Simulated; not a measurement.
**LiBi (P4/mmm): test of the smearing width, by script**

Aim: a test of the smearing width, for LiBi (P4/mmm), run from a script.

Computed with an electronic-structure code, driven from Python. Level of theory: DFT PBE, plane waves, PAW.

### 1 The structure

Symmetry: P4/mmm, No. 123, tetragonal system. The conventional cell has a = 3.321 Å, b = 3.321 Å, c = 4.320 Å, α = 90.00°, β = 90.00°, γ = 90.00°. Li (site symmetry 4/mmm) has 8 Bi at 3.19 Å and 4 Li at 3.32 Å as nearest neighbours. Bi (site symmetry 4/mmm) has 8 Li at 3.19 Å and 4 Bi at 3.32 Å as nearest neighbours.

The script reads libi.xyz:

```xyz
2
Lattice="3.32059003 0.0 0.0 0.0 3.32059003 0.0 0.0 0.0 4.31978816" Properties=species:S:1:pos:R:3 pbc="T T T"
Li    1.66029501    1.66029501    2.15989408
Bi    0.00000000    0.00000000    0.00000000
```

### 2 The script

Input file run_smear.py:

```python
'''How the energy of LiBi depends on the smearing.'''

import dft
import matplotlib.pyplot as plt


def main() -> None:
    libi = dft.Crystal.from_extxyz('libi.xyz')

    calc = (
        libi.calculation()
        .functional('PBE')
        .basis(450)
        .kpoints(mesh=(6, 6, 5))
        .pseudopotentials('paw')
        .forces()
        .stress()
    )

    rows = []
    for value in [0.3, 0.2, 0.1, 0.05]:
        data = calc.occupations('fermi_dirac', width=value).run().report
        rows.append((value, data['free_energy_ev'] / len(data['lattice']['sites']), data['n_iterations'], sum(data['stress_gpa'][i][i] for i in range(3)) / 3, max(abs(f) for row in data['forces_ev_ang'] for f in row), data['n_kpoints']))

    print('  width (eV)   F/atom (eV)    iterations       P (GPa)  max force (eV/A)      k-points')
    for row in rows:
        print(f'{str(row[0]):>12s}  {row[1]:12.5f}  {row[2]:12d}  {row[3]:12.3f}  {row[4]:16.4f}  {row[5]:12d}')

    # differences from the last row
    for row in rows[:-1]:
        shift = 1000 * (row[1] - rows[-1][1])
        print(f'{row[0]}: {shift:+.2f} meV/atom' + ('  (within 2 meV)' if abs(shift) < 2 else ''))
    plt.figure(figsize=(4.5, 3))
    plt.plot([str(row[0]) for row in rows], [1000 * (row[1] - rows[-1][1]) for row in rows], 'o-')
    plt.xlabel('width (eV)')
    plt.ylabel('F - F(last) (meV/atom)')
    plt.tight_layout()
    plt.savefig('smear.png', dpi=100)


if __name__ == '__main__':
    main()
```

### 3 Launch

Command:

```
> python run_smear.py
```

Log:

```text
  width (eV)   F/atom (eV)    iterations       P (GPa)  max force (eV/A)      k-points
         0.3   -6301.03504             7         1.062            0.0000            30
         0.2   -6301.00405             7         0.886            0.0000            30
         0.1   -6300.98187             7         0.786            0.0000            30
        0.05   -6300.97480             7         0.776            0.0000            30
0.3: -60.24 meV/atom
0.2: -29.25 meV/atom
0.1: -7.07 meV/atom
```

Wall time 5.3 s (1 thread, shared host).

Lines on the test bed's own set-up are left out of the output.

### 4 The engine's runs

From the records of these 4 runs:

```tsv
run	width (eV)	energy from run 4 (meV/atom)	the same at zero width (meV/atom)	pressure (GPa)	SCF cycles	CPU time (s)
1	0.3	-60.24	-9.61	1.06	7	1.1
2	0.2	-29.25	-5.39	0.89	7	0.99
3	0.1	-7.07	-1.18	0.79	7	0.97
4	0.05	0.00	0.00	0.78	7	1
```

Energies are free energies F = E - TS of the smeared occupations. 

### 5 Results

```
                              quantity           value
                         runs compared               4
       last run but one, from the last  -7.07 meV/atom
within 5 meV/atom of the last run from  no earlier run
```

What this shows: Going from 0.05 to 0.3 eV changes F by -60.2 meV an atom. The pressure moves from 0.78 to 1.06 GPa. Caveats:
- For a metal this k-point mesh is coarse: on a finer one energies can move by several to tens of meV an atom and pressures by half a GPa or more, differences at one mesh by less.
- The smearing is wide enough that free energy and stress hold a thermal part of the electrons.
- Forces vanish by symmetry here and test nothing.
- The narrowest width needs the finest mesh, so the last row is no converged reference.
- Pressure is positive in compression.
- Spin-orbit coupling, which matters for elements this heavy, is left out.
- This cell is a computed structure, which may not be the phase found in nature.
